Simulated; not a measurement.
# H4SO: from a guess to a relaxed structure

Aim: relax a trial structure of H4SO and see where it ends.

Method: DFT PBE+D3(BJ), scalar-relativistic, plane waves, PAW.

## 1. The starting structure

Symmetry: P4/mmm, No. 123, tetragonal system. Conventional cell: a = 3.257 Å, b = 3.257 Å, c = 4.859 Å, α = 90.00°, β = 90.00°, γ = 90.00°. H (site symmetry 2mm) has 2 S at 1.99 Å and 2 O at 2.07 Å and 5 H at 2.29 to 2.30 Å in its first shell of neighbours. Around S (site symmetry 4/mmm) lie 8 H at 1.99 Å. O (site symmetry 4/mmm) has 8 H at 2.07 Å in its first shell of neighbours.

Structure file:

```cif
data_structure
_symmetry_space_group_name_H-M 'P4/mmm'
_symmetry_Int_Tables_number 123
_cell_length_a 3.2571
_cell_length_b 3.2571
_cell_length_c 4.8591
_cell_angle_alpha 90.000
_cell_angle_beta 90.000
_cell_angle_gamma 90.000
_cell_volume 51.55
loop_
_atom_site_label
_atom_site_type_symbol
_atom_site_symmetry_multiplicity
_atom_site_Wyckoff_symbol
_atom_site_fract_x
_atom_site_fract_y
_atom_site_fract_z
_atom_site_occupancy
H1 H 4 i 0.00000 0.50000 0.76448 1
S1 S 1 a 0.00000 0.00000 0.00000 1
O1 O 1 d 0.50000 0.50000 0.50000 1
```

The cell is invented: species swapped into a database cell of MgTiH4 (P4/mmm, No. 123), with O on the Mg sites and S on the Ti sites. The dimensions are guesses.

## 2. Probe: one point on a coarse mesh

The input, input.yaml:

```yaml
crystal:
  lattice:
    - [3.25714709, 0.0, 0.0]
    - [0.0, 3.25714709, 0.0]
    - [0.0, 0.0, 4.85908828]
  atoms:
    - { symbol: H, position: [0.0, 0.5, 0.76447999] }
    - { symbol: H, position: [0.5, 0.0, 0.76447999] }
    - { symbol: H, position: [0.0, 0.5, 0.23552001] }
    - { symbol: H, position: [0.5, 0.0, 0.23552001] }
    - { symbol: S, position: [0.0, 0.0, 0.0] }
    - { symbol: O, position: [0.5, 0.5, 0.5] }
basis:
  ecutwfc: 420
kpoints:
  mp_grid: { grid: [6, 6, 4] }
hamiltonian:
  xc: pbe
  dispersion: d3bj
scf:
  occupations: { method: gaussian, width: 0.1 }
  lower_state_search: "off"
output:
  forces: true
  stress: true
  eigenvalues: true
```

Launch:

```sh
dft run input.yaml --threads 1 --pin off --max-ram 2560MiB --backend cpu --events-out ev --progress --plain --runs-dir out
```

What it wrote (excerpt; [...] marks lines left out):

```text
Warning: RAYON_NUM_THREADS=1 ignored (pool sized by the plan → 1); use --threads N
[...]
Pseudopotentials: kind: paw
Pseudopotential: H, paw, valence charge 1, recommended cutoff 420 eV (normal), H.paw
Pseudopotential: S, paw, valence charge 6, recommended cutoff 420 eV (normal), S.paw
Pseudopotential: O, paw, valence charge 6, recommended cutoff 420 eV (normal), O.paw
Functional definition: PBE
[...]
Crystal: 6 atoms, lattice volume = 51.550 Å³
Basis set: ecut = 420 eV, 1025 PW (Γ), exchange–correlation on 48×48×72 points (8 copies of the dense FFT grid, shifted against one another)
Bands: 14, of which v1, the nominal top of the filled ones, is band 8 counted from 1 (7 counted from 0)
Symmetry: 16 space group operations
[...]
Fermi energy:    2.023584 eV
[...]
--- Forces (eV/Å), atoms counted from 1 ---
  atom   1  H      0.00000000     0.00000000    -0.24998753
  atom   2  H      0.00000000     0.00000000    -0.24998753
  atom   3  H      0.00000000     0.00000000     0.24998753
  atom   4  H      0.00000000     0.00000000     0.24998753
  atom   5  S     -0.00000000     0.00000000     0.00000000
  atom   6  O      0.00000000    -0.00000000     0.00000000
[...]
--- Stress (GPa, compression-positive) ---
      -16.551108       0.000000       0.000000
        0.000000     -16.551108       0.000000
        0.000000       0.000000     -26.425890
  P = ⅓ Tr σ = -19.8427 GPa (-198.427 kbar)
--- Band table (eV; the first three rows and the last of 30) ---
  k-point 0: bands = ["-14.0829", "-11.5126", "-4.5088", "0.8991", "0.8991", "1.6774", "1.8942", "2.0891", "2.0891", "2.7802", "4.9176", "8.4185", "9.3207", "13.0661"]
[...]
```

Wall time 3.4 s (1 thread of Intel Xeon at 2.50GHz (Skylake/Cascade Lake), shared host); peak memory 0.32 GiB.

The probe gives pressure -19.8 GPa, largest force 0.25 eV/Å, gap on this mesh none (metal). A cheap, loose relaxation comes first.

## 3. Spin check on a coarse mesh

input.yaml, as its differences from that of step 2:

```diff
@@ -11,3 +11,3 @@
     - { symbol: S, position: [0.0, 0.0, 0.0] }
-    - { symbol: O, position: [0.5, 0.5, 0.5] }
+    - { symbol: O, position: [0.5, 0.5, 0.5], spin: 1.0 }
 basis:
@@ -26 +26,4 @@
   eigenvalues: true
+  populations: true
+magnetization:
+  spin_polarized: true
```

Launch:

```sh
dft run input.yaml --threads 1 --pin off --max-ram 2560MiB --backend cpu --events-out ev --progress --plain --runs-dir out
```

What it wrote (excerpt; [...] marks lines left out):

```text
[...]
SCF converged after 21 iterations
Magnetization: 0.0000 μB (8.0000 up, 8.0000 down)
Absolute magnetization: 0.0000 μB (∫|ρ↑−ρ↓|, with the PAW one-centre terms)
Spin contamination: 0.0000 ħ² per cell (⟨S²⟩ above its minimum at these occupations)
[...]
  k-point 0 ↑: bands = ["-14.0829", "-11.5127", "-4.5088", "0.8991", "0.8991", "1.6774", "1.8942", "2.0891", "2.0891", "2.7802", "4.9176", "8.4185", "9.3207", "13.0661", "13.0661"]
[...]
--- Löwdin populations: 6 sites ---
  site symbol       q [e]    m [muB]
     0      H      0.8124    -0.0000
     1      H      0.8124    -0.0000
     2      H      0.8124    -0.0000
     3      H      0.8124    -0.0000
     4      S      6.0222     0.0000
     5      O      6.6054     0.0000
  spilling = 0.007678 (of n_electrons = 16.000000)
```

Wall time 12 s (1 thread of Intel Xeon at 2.50GHz (Skylake/Cascade Lake), shared host); peak memory 0.34 GiB.

Per atom:

```
atom  Löwdin electrons
  H1              0.81
  H2              0.81
  H3              0.81
  H4              0.81
  S5              6.02
  O6              6.61
```

The same cell is solved with trial moments on O. The largest site moment that stays is 0.00 μB and the cell's total 0.00 μB. The workflow keeps spin only above 0.25 μB on a site, so the next run goes without spin.

(Part 1 of 3 ends here.)
